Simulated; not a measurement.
# BN: a line through a two-coordinate scan

How does the energy of BN (P4_2/mnm, No. 136; 8 atoms in the cell) vary with engineering shear strain xz, at normal strain along z = 2.75 %?

Program: an electronic-structure code. Level of theory: DFT PBEsol, scalar-relativistic, plane waves, PAW. These are calculated values, not measurements.

12 further runs of the same task are left out: 12 set aside as unsound or not needed. Runs told in other sessions of the task aren't counted.

**1. The starting structure**

The structure is tetragonal, space group P4_2/mnm (No. 136). The conventional cell has a = 4.398 Å, b = 4.398 Å, c = 2.538 Å, α = 90.00°, β = 90.00°, γ = 90.00°. Around B (site symmetry m2m) lie 4 N at 1.53 to 1.59 Å. Around N (site symmetry m2m) lie 4 B at 1.53 to 1.59 Å.

Coordinates:

```
B N
1.0
     4.39823    0.00000    0.00000
     0.00000    4.39823    0.00000
     0.00000    0.00000    2.53803
B N
4 4
Direct
  0.17413 0.82587 0.50000
  0.32587 0.32587 0.00000
  0.67413 0.67413 0.00000
  0.82587 0.17413 0.50000
  0.81239 0.81239 0.50000
  0.31239 0.68761 0.00000
  0.68761 0.31239 0.00000
  0.18761 0.18761 0.50000
```

It goes back to an entry of the Materials Project, which need not be the stable form.

It is the result of an earlier relaxation at this level (volume 6.14 Å³/atom; gap on the mesh: 4.60 eV).

**2. Plan of the line**

The energy is mapped over two homogeneous strains (x along [1 0 0], y along [0 1 0], z along [0 0 1] of the conventional cell).

The axes are (1) engineering shear strain xz: 9 values from −14.0 %; (2) normal strain along z: 9 values from −11.00 %.

Nothing else is relaxed (fractional coordinates fixed). Energies count from the relaxed crystal. Points are written as (first, second).

**3. The run at (−14.0 %, 2.75 %)**

Input file input.yaml:

```yaml
crystal:
  lattice:
    - [4.3982250342, 0.0, -0.3078757524]
    - [0.0, 4.3982250342, 0.0]
    - [-0.1776623635, 0.0, 2.6078296923]
  atoms:
    - { symbol: B, position: [0.1741337327, 0.8258662673, 0.5] }
    - { symbol: B, position: [0.3258662673, 0.3258662673, 0.0] }
    - { symbol: B, position: [0.6741337327, 0.6741337327, 0.0] }
    - { symbol: B, position: [0.8258662673, 0.1741337327, 0.5] }
    - { symbol: "N", position: [0.8123909516, 0.8123909516, 0.5] }
    - { symbol: "N", position: [0.3123909516, 0.6876090484, 0.0] }
    - { symbol: "N", position: [0.6876090484, 0.3123909516, 0.0] }
    - { symbol: "N", position: [0.1876090484, 0.1876090484, 0.5] }
basis:
  ecutwfc: 520.0
kpoints:
  mp_grid: { grid: [6, 6, 10] }
hamiltonian:
  xc: pbesol
  pseudopotentials: { kind: paw, paw: { folder: soft_1 } }
scf:
  occupations: { method: gaussian, width: 0.05 }
output:
  forces: true
  stress: true
  eigenvalues: true
```

Launch:

```sh
dft run input.yaml --threads 2 --pin off --max-ram 4096MiB --backend cpu --events-out ev --progress --plain --runs-dir out
```

Log, shortened:

```text
Warning: <dir> the record states the generating functional pbe (its physics header spells it `PBE`), which answers neither for hamiltonian.xc's functional nor for the pbesol family's — results may be inconsistent (PPs are generated against a specific XC)
[...]
Warning: RAYON_NUM_THREADS=2 ignored (pool sized by the plan → 2); use --threads N
[...]
Pseudopotentials: kind: paw
Pseudopotential: B, paw, valence charge 3, recommended cutoff 420 eV (normal), <dir>
Pseudopotential: N, paw, valence charge 5, recommended cutoff 420 eV (normal), <dir>
Functional definition: PBEsol
[...]
Crystal: 8 atoms, lattice volume = 50.206 Å³
Basis set: ecut = 520 eV, 1353 PW (Γ), exchange–correlation on 72×72×40 points (8 copies of the dense FFT grid, shifted against one another)
Bands: 24, of which v1, the nominal top of the filled ones, is band 16 counted from 1 (15 counted from 0)
Symmetry: 4 space group operations
Space group: P21/c (ITA 14), of the structure as read, at distance tolerance 3.7e-5 Å
k-points: 128 of 360
[...]
SCF iter   1: F=—  HF=-2136.192302 eV  |F-HF|=—  |Δ(HF+E_count)|=         —  Δρ=1.38e-1  dr2=8.25e0  ethr=3.10e-3  ⟨swp⟩=6.2  Hψ=14133  notcnv=0
[...]
SCF iter   8: F=-2133.368982 eV  HF=-2133.368982 eV  |F-HF|=5.46e-12  |Δ(HF+E_count)|=   7.42e-9  Δρ=1.00e-6  dr2=2.56e-10  ethr=3.56e-11  ⟨swp⟩=1.7  Hψ=8799  notcnv=0
[...]
SCF converged after 8 iterations
Free energy (F): -2133.368982 eV
[...]
E sigma→0 (E₀):  -2133.368982 eV
Fermi energy:    12.842540 eV
[...]
--- Forces (eV/Å), atoms counted from 1 ---
  atom   1  B     -0.13368814     0.19909272    -0.25868492
  atom   2  B      0.13368814     0.19909272     0.25868492
  atom   3  B     -0.13368814    -0.19909272    -0.25868492
  atom   4  B      0.13368814    -0.19909272     0.25868492
  atom   5  N      0.05726908     0.26837929     0.65240851
  atom   6  N      0.05726908    -0.26837929     0.65240851
  atom   7  N     -0.05726908     0.26837929    -0.65240851
  atom   8  N     -0.05726908    -0.26837929    -0.65240851
[...]
--- Stress (GPa, compression-positive) ---
        4.323722       0.000000      46.388945
        0.000000      -0.553955       0.000000
       46.388945       0.000000     -20.582751
  P = ⅓ Tr σ = -5.6043 GPa (-56.043 kbar)
--- Band table (eV; the first three rows and the last of 128) ---
  k-point 0: bands = ["-9.7227", "-5.6134", "-5.4924", "-5.3851", "0.6991", "1.1052", "3.1692", "3.2173", "4.8168", "5.1431", "7.3781", "7.9075", "9.4296", "10.2641", "10.3286", "10.7103", "16.0900", "16.6473", "18.1082", "18.8765", "19.1309", "19.8561", "19.9247"]
[...]
```

It took 13 s on 2 threads of Arm Neoverse N1, shared host; peak memory 0.42 GiB.

On the map this point reads 138 meV/atom.

**4. The run at (−10.5 %, 2.75 %)**

input.yaml, as its differences from that of step 3:

```diff
@@ -2,5 +2,5 @@
   lattice:
-    - [4.3982250342, 0.0, -0.3078757524]
+    - [4.3982250342, 0.0, -0.2309068143]
     - [0.0, 4.3982250342, 0.0]
-    - [-0.1776623635, 0.0, 2.6078296923]
+    - [-0.1332467726, 0.0, 2.6078296923]
   atoms:
```

Launch:

```sh
dft run input.yaml --threads 2 --pin off --max-ram 4096MiB --backend cpu --events-out ev --progress --plain --runs-dir out
```

Log, shortened:

```text
Warning: <dir> the record states the generating functional pbe (its physics header spells it `PBE`), which answers neither for hamiltonian.xc's functional nor for the pbesol family's — results may be inconsistent (PPs are generated against a specific XC)
[...]
Warning: RAYON_NUM_THREADS=2 ignored (pool sized by the plan → 2); use --threads N
[...]
[... 4 set-up lines as earlier in the session ...]
[...]
Crystal: 8 atoms, lattice volume = 50.312 Å³
Basis set: ecut = 520 eV, 1357 PW (Γ), exchange–correlation on 72×72×40 points (8 copies of the dense FFT grid, shifted against one another)
Bands: 24, of which v1, the nominal top of the filled ones, is band 16 counted from 1 (15 counted from 0)
[... 2 set-up lines as earlier in the session ...]
k-points: 128 of 360
[...]
SCF iter   7: F=-2133.804490 eV  HF=-2133.804490 eV  |F-HF|=5.52e-10  |Δ(HF+E_count)|=   4.18e-7  Δρ=8.16e-6  dr2=1.26e-8  ethr=3.13e-10  ⟨swp⟩=9.6  Hψ=15054  notcnv=0
[...]
SCF converged after 7 iterations
Free energy (F): -2133.804490 eV
[...]
E sigma→0 (E₀):  -2133.804490 eV
Fermi energy:    12.716769 eV
[...]
--- Forces (eV/Å), atoms counted from 1 ---
  atom   1  B     -0.05592624     0.09096194    -0.18332281
  atom   2  B      0.05592624     0.09096194     0.18332281
  atom   3  B     -0.05592624    -0.09096194    -0.18332281
  atom   4  B      0.05592624    -0.09096194     0.18332281
  atom   5  N     -0.02258588     0.09302828     0.47837564
  atom   6  N     -0.02258588    -0.09302828     0.47837564
  atom   7  N      0.02258588     0.09302828    -0.47837564
  atom   8  N      0.02258588    -0.09302828    -0.47837564
[...]
--- Stress (GPa, compression-positive) ---
        1.340051       0.000000      34.841136
        0.000000      -1.380931       0.000000
       34.841138       0.000000     -22.490409
  P = ⅓ Tr σ = -7.5104 GPa (-75.104 kbar)
--- Band table (eV; the first three rows and the last of 128) ---
[... band rows left out ...]
[...]
```

Wall time 11 s (2 threads of Arm Neoverse N1, shared host); peak memory 0.42 GiB.

On the map this point reads 83 meV/atom.

**5. Grid point (−7.0 %, 2.75 %)**

input.yaml, as its differences from that of step 4:

```diff
@@ -2,5 +2,5 @@
   lattice:
-    - [4.3982250342, 0.0, -0.2309068143]
+    - [4.3982250342, 0.0, -0.1539378762]
     - [0.0, 4.3982250342, 0.0]
-    - [-0.1332467726, 0.0, 2.6078296923]
+    - [-0.0888311817, 0.0, 2.6078296923]
   atoms:
```

Launch:

```sh
dft run input.yaml --threads 2 --pin off --max-ram 4096MiB --backend cpu --events-out ev --progress --plain --runs-dir out
```

Log, shortened:

```text
Warning: <dir> the record states the generating functional pbe (its physics header spells it `PBE`), which answers neither for hamiltonian.xc's functional nor for the pbesol family's — results may be inconsistent (PPs are generated against a specific XC)
[...]
Warning: RAYON_NUM_THREADS=2 ignored (pool sized by the plan → 2); use --threads N
[...]
[... 4 set-up lines as earlier in the session ...]
[...]
Crystal: 8 atoms, lattice volume = 50.387 Å³
Basis set: ecut = 520 eV, 1357 PW (Γ), exchange–correlation on 72×72×40 points (8 copies of the dense FFT grid, shifted against one another)
Bands: 24, of which v1, the nominal top of the filled ones, is band 16 counted from 1 (15 counted from 0)
[... 2 set-up lines as earlier in the session ...]
k-points: 128 of 360
[...]
SCF iter   7: F=-2134.114944 eV  HF=-2134.114944 eV  |F-HF|=6.57e-9  |Δ(HF+E_count)|=   2.52e-7  Δρ=7.58e-6  dr2=1.44e-8  ethr=3.13e-10  ⟨swp⟩=9.8  Hψ=15133  notcnv=0
[...]
SCF converged after 7 iterations
Free energy (F): -2134.114944 eV
[...]
E sigma→0 (E₀):  -2134.114944 eV
Fermi energy:    12.618578 eV
[...]
--- Forces (eV/Å), atoms counted from 1 ---
  atom   1  B      0.00085007     0.01416185    -0.11707888
  atom   2  B     -0.00085007     0.01416185     0.11707888
  atom   3  B      0.00085007    -0.01416185    -0.11707888
  atom   4  B     -0.00085007    -0.01416185     0.11707888
  atom   5  N     -0.08120842    -0.03081789     0.31366682
  atom   6  N     -0.08120842     0.03081789     0.31366682
  atom   7  N      0.08120842    -0.03081789    -0.31366682
  atom   8  N      0.08120842     0.03081789    -0.31366682
[...]
--- Stress (GPa, compression-positive) ---
       -0.762824       0.000000      23.247390
        0.000000      -1.965023       0.000000
       23.247391       0.000000     -23.861806
  P = ⅓ Tr σ = -8.8632 GPa (-88.632 kbar)
--- Band table (eV; the first three rows and the last of 128) ---
[... band rows left out ...]
[...]
```

It took 11 s on 2 threads of Arm Neoverse N1, shared host; peak memory 0.42 GiB.

Energy on the map's scale: 45 meV/atom.

**6. Changed: ecutwfc 14.7 Ry, xc_grid 4, dr2_threshold 1.0e-06**

input.yaml, as its differences from that of step 5:

```diff
@@ -15,3 +15,4 @@
 basis:
-  ecutwfc: 520.0
+  ecutwfc: "14.7 Ry"
+  xc_grid: 4
 kpoints:
@@ -23,5 +24,6 @@
   occupations: { method: gaussian, width: 0.05 }
+  convergence: { dr2_threshold: 1.0e-06 }
 output:
   forces: true
+  eigenvalues: true
   stress: true
-  eigenvalues: true
```

Launch:

```sh
dft run input.yaml --threads 2 --pin off --max-ram 4096MiB --backend cpu --events-out ev --progress --plain --runs-dir out
```

Log:

```text
Warning: basis.ecutwfc = 200.00368890801178 eV is below the records' recommended 420 eV, and the density's cutoff is lower with it unless basis.ecutrho_ratio is high enough to keep the records' density cutoff: compare with a run at a higher cutoff
Warning: <dir> the record states the generating functional pbe (its physics header spells it `PBE`), which answers neither for hamiltonian.xc's functional nor for the pbesol family's — results may be inconsistent (PPs are generated against a specific XC)
Warning: <dir> the record states the generating functional pbe (its physics header spells it `PBE`), which answers neither for hamiltonian.xc's functional nor for the pbesol family's — results may be inconsistent (PPs are generated against a specific XC)
Warning: scf.convergence.dr2_threshold = 1e-6 eV is looser than this run's default, which is 1e-7 eV or tighter. The error in the forces grows as the threshold's square root, so leave the key out unless less accurate forces are enough
Warning: output.stress: scf.convergence.dr2_threshold = 1e-6 eV is looser than the 8e-10 eV advised for a printed stress (1e-10 eV for each atom of the cell: 8). What an SCF threshold leaves in a stress goes as its square root, and in the free energy as the threshold itself, and one threshold admits the most on a small cell: of the crystals measured, under no hybrid functional and no lock of the moments, on runs that ended without the residual-converged pass, on stresses that held no estimate of that error, the worst erred by over 100 MPa in a component at 1e-7 eV an atom and by under 5 at 1e-10. Set scf.convergence.dr2_threshold to 8e-10 eV or tighter. The threshold is an SCF's pass mark: one that does not reach it within its budget of iterations ends unconverged, or closes short of it on a stop that the run arms, and scf.convergence.dr2_threshold's page says what that costs each kind of run
Warning: RAYON_NUM_THREADS=2 ignored (pool sized by the plan → 2); use --threads N
Engine: dft, aarch64-unknown-linux-gnu
[... 4 set-up lines as earlier in the session ...]
  exchange = pbesol_x
  correlation = pbesol_c
Crystal: 8 atoms, lattice volume = 50.387 Å³
Basis set: ecut = 200.00368890801178 eV, 309 PW (Γ), exchange–correlation on 96×96×60 points (64 copies of the dense FFT grid, shifted against one another)
Bands: 24, of which v1, the nominal top of the filled ones, is band 16 counted from 1 (15 counted from 0)
[... 2 set-up lines as earlier in the session ...]
k-points: 128 of 360
Non-local potential: B, projectors of the file, l = 0: 2, l = 1: 2, l = 2: 1
Non-local potential: N, projectors of the file, l = 0: 2, l = 1: 2, l = 2: 1
PAW form: soft (Blöchl's): semilocal exchange-correlation on the pseudo side does not see the compensation charge
PAW frozen core: B, regenerated for the run's functional, and the local potential with it (the file was generated under x = pbe(κ = 0.804, μ = 0.2195149727645171), c = pbe(β = 0.06672455060314922))
PAW frozen core: N, regenerated for the run's functional, and the local potential with it (the file was generated under x = pbe(κ = 0.804, μ = 0.2195149727645171), c = pbe(β = 0.06672455060314922))
PAW one-centre angular grid: B, 110 points (default); XC on 64 Gauss nodes
PAW one-centre angular grid: N, 110 points (default); XC on 64 Gauss nodes
Initial density: superposition of atomic densities (chi_scale 0.1, normalization cell, long waves kept (reshape's long-wave potential 0.00 eV rms))
Initial wavefunctions: pseudopotential atomic-orbital guess
Functional: x = pbesol(κ = 0.804, μ = 0.12345679012345678), c = pbesol(β = 0.046)
SCF iter   1: F=—  HF=-2121.154042 eV  |F-HF|=—  |Δ(HF+E_count)|=         —  Δρ=1.28e-1  dr2=4.92e0  ethr=3.10e-3  ⟨swp⟩=5.7  Hψ=13539  notcnv=0  defer=6
preconditioner: auto → none  [insulator: Δε(μ)=5.031 eV  Ē_g=17.375 eV  σ=0.050 eV  W_gap=1.00  n_scr=10 (ndim 8)  ℏωp=29.6 eV  f_vac=0.000  D(μ)=0.00/eV (n_scr^D=0)  ε∞_Penn≈3.9]
SCF iter   2: F=—  HF=-2119.912099 eV  |F-HF|=—  |Δ(HF+E_count)|=    1.24e0  Δρ=6.13e-2  dr2=7.53e-1  ethr=3.10e-3  ⟨swp⟩=2.1  Hψ=6494  notcnv=0  defer=332
SCF iter   3: F=—  HF=-2119.749268 eV  |F-HF|=—  |Δ(HF+E_count)|=   1.63e-1  Δρ=1.70e-2  dr2=1.09e-1  ethr=2.35e-3  ⟨swp⟩=3.0  Hψ=5457  notcnv=0  defer=332
SCF iter   4: F=—  HF=-2119.718578 eV  |F-HF|=—  |Δ(HF+E_count)|=   3.07e-2  Δρ=2.15e-3  dr2=7.54e-4  ethr=3.40e-4  ⟨swp⟩=2.0  Hψ=4975  notcnv=0  defer=332
SCF iter   5: F=—  HF=-2119.717833 eV  |F-HF|=—  |Δ(HF+E_count)|=   7.46e-4  Δρ=3.17e-4  dr2=2.08e-5  ethr=2.36e-6  ⟨swp⟩=2.6  Hψ=4461  notcnv=0  defer=204
automatic band count: iteration 5 solves 23 bands in place of 24: the levels show a gap, and the empty bands left out lie too high to hold charge; the band table lists the bands solved (type scf.n_extra_bands for more)
SCF iter   6: F=-2119.717827 eV  HF=-2119.717827 eV  |F-HF|=1.18e-7  |Δ(HF+E_count)|=   5.04e-6  Δρ=3.34e-5  dr2=2.43e-7  ethr=3.12e-9  ⟨swp⟩=9.3  Hψ=14387  notcnv=0
SCF 1 converged in 6 iterations: F = -2119.717827 eV  dr2 = 2.43e-7
SCF converged after 6 iterations
Free energy (F): -2119.717827 eV
Harris-Foulkes:  -2119.717827 eV  (|F-HF|=1.18e-7)
Internal energy: -2119.717827 eV  (E = F + TS)
E sigma→0 (E₀):  -2119.717827 eV
Fermi energy:    12.968558 eV
--- Per-component energies (eV) ---
  E_band       = 79.271540
  E_kinetic    = 744.033167
  E_local      = -684.201954  (includes V_loc(G=0)·N_el)
  E_nonlocal   = 144.754772
  E_hartree    = 212.181114
  E_xc         = -377.803195
  E_vxc        = -469.473248  (∫ρ·V_xc dr)
  E_paw        = -782.290551  (= ΣΔE_a)
  E_vpaw       = -80.231467  (= ΣTr[D̂ρ^β])
  E_aug_tail   = 0.038663  (compensation charges beyond the density's cutoff)
  E_ewald      = -1376.601082
  E_core_change = 0.171239  (= ΣΔE_core)
  E_smearing   = -0.000000  (= −TS)
  E_closure    = -0.000000  (closes the sum)
  Σ components = -2119.717827   (vs F -2119.717827, Δ=0.00e0)
--- Forces (eV/Å), atoms counted from 1 ---
  atom   1  B      0.17215986    -0.16974417    -0.20774218
  atom   2  B     -0.17215986    -0.16974417     0.20774218
  atom   3  B      0.17215986     0.16974417    -0.20774218
  atom   4  B     -0.17215986     0.16974417     0.20774218
  atom   5  N     -0.14644909    -0.12532246     0.38290258
  atom   6  N     -0.14644909     0.12532246     0.38290258
  atom   7  N      0.14644909    -0.12532246    -0.38290258
  atom   8  N      0.14644909     0.12532246    -0.38290258
  max |Σ_I F_I| component: 2.78e-17 eV/Å
--- Stress (GPa, compression-positive) ---
       29.041707       0.000000      18.917375
        0.000000      27.696511       0.000000
       18.917376       0.000000      13.263633
  P = ⅓ Tr σ = 23.3340 GPa (233.340 kbar)
--- Band table (eV; the first three rows and the last of 128) ---
  k-point 0: bands = ["-9.9819", "-5.9630", "-5.9371", "-5.7614", "0.7007", "1.1470", "3.2742", "3.2861", "5.1641", "5.1687", "8.1562", "8.4234", "10.5398", "10.6741", "10.7820", "10.8869", "16.4971", "17.2028", "18.5569", "19.3257", "19.3949", "19.6369", "20.0476"]
  k-point 1: bands = ["-9.8322", "-5.8525", "-5.8464", "-5.6763", "0.7450", "1.3205", "3.4078", "3.4088", "4.6686", "5.0392", "7.3563", "7.5363", "9.5131", "10.4446", "10.5696", "10.6207", "16.4152", "17.4783", "19.0887", "19.4233", "19.6365", "20.2331", "20.4660"]
  k-point 2: bands = ["-9.3862", "-5.6495", "-5.5294", "-5.4205", "0.7948", "1.8574", "3.5674", "3.7499", "3.7775", "4.4778", "6.0189", "6.0572", "8.0298", "9.6724", "9.9859", "10.0075", "15.4027", "19.5449", "19.5568", "19.8055", "20.3810", "20.6934", "22.1098"]
  k-point 127: bands = ["-6.3093", "-6.3093", "-4.8374", "-4.8374", "0.0680", "0.0680", "1.2415", "1.2415", "5.3672", "5.3672", "6.9059", "6.9059", "7.4559", "7.4559", "8.3926", "8.3926", "16.0677", "16.0677", "17.2646", "17.2646", "18.8437", "18.8437", "20.4969"]
```

Run time: 3.5 s. Hardware: 2 threads of Arm Neoverse N1, shared host; peak memory 0.33 GiB.

```tsv
run	ending	energy change	pressure (GPa)	gap (eV)	force (eV/Å)	cycles	time
step 5	converged	0	-8.9	4.48	0.33	7	11 s
variant	converged	+1.80 eV/atom	23.3	4.16	0.43	6	3.5 s
```

Changing the cutoff, numerical grids and convergence setting moves the energy by +1.80 eV/atom, and the pressure goes from -8.9 to 23.3 GPa, the gap on the mesh goes from 4.48 to 4.16 eV and the largest force goes from 0.33 to 0.43 eV/Å. The log warns that the cutoff is under what these potentials recommend, so the shift holds truncation error. Cost: 6 SCF cycles against 7, 3.5 s against 11 s. The variant is not converged in its settings.

(Continued in part 2 of 2.)
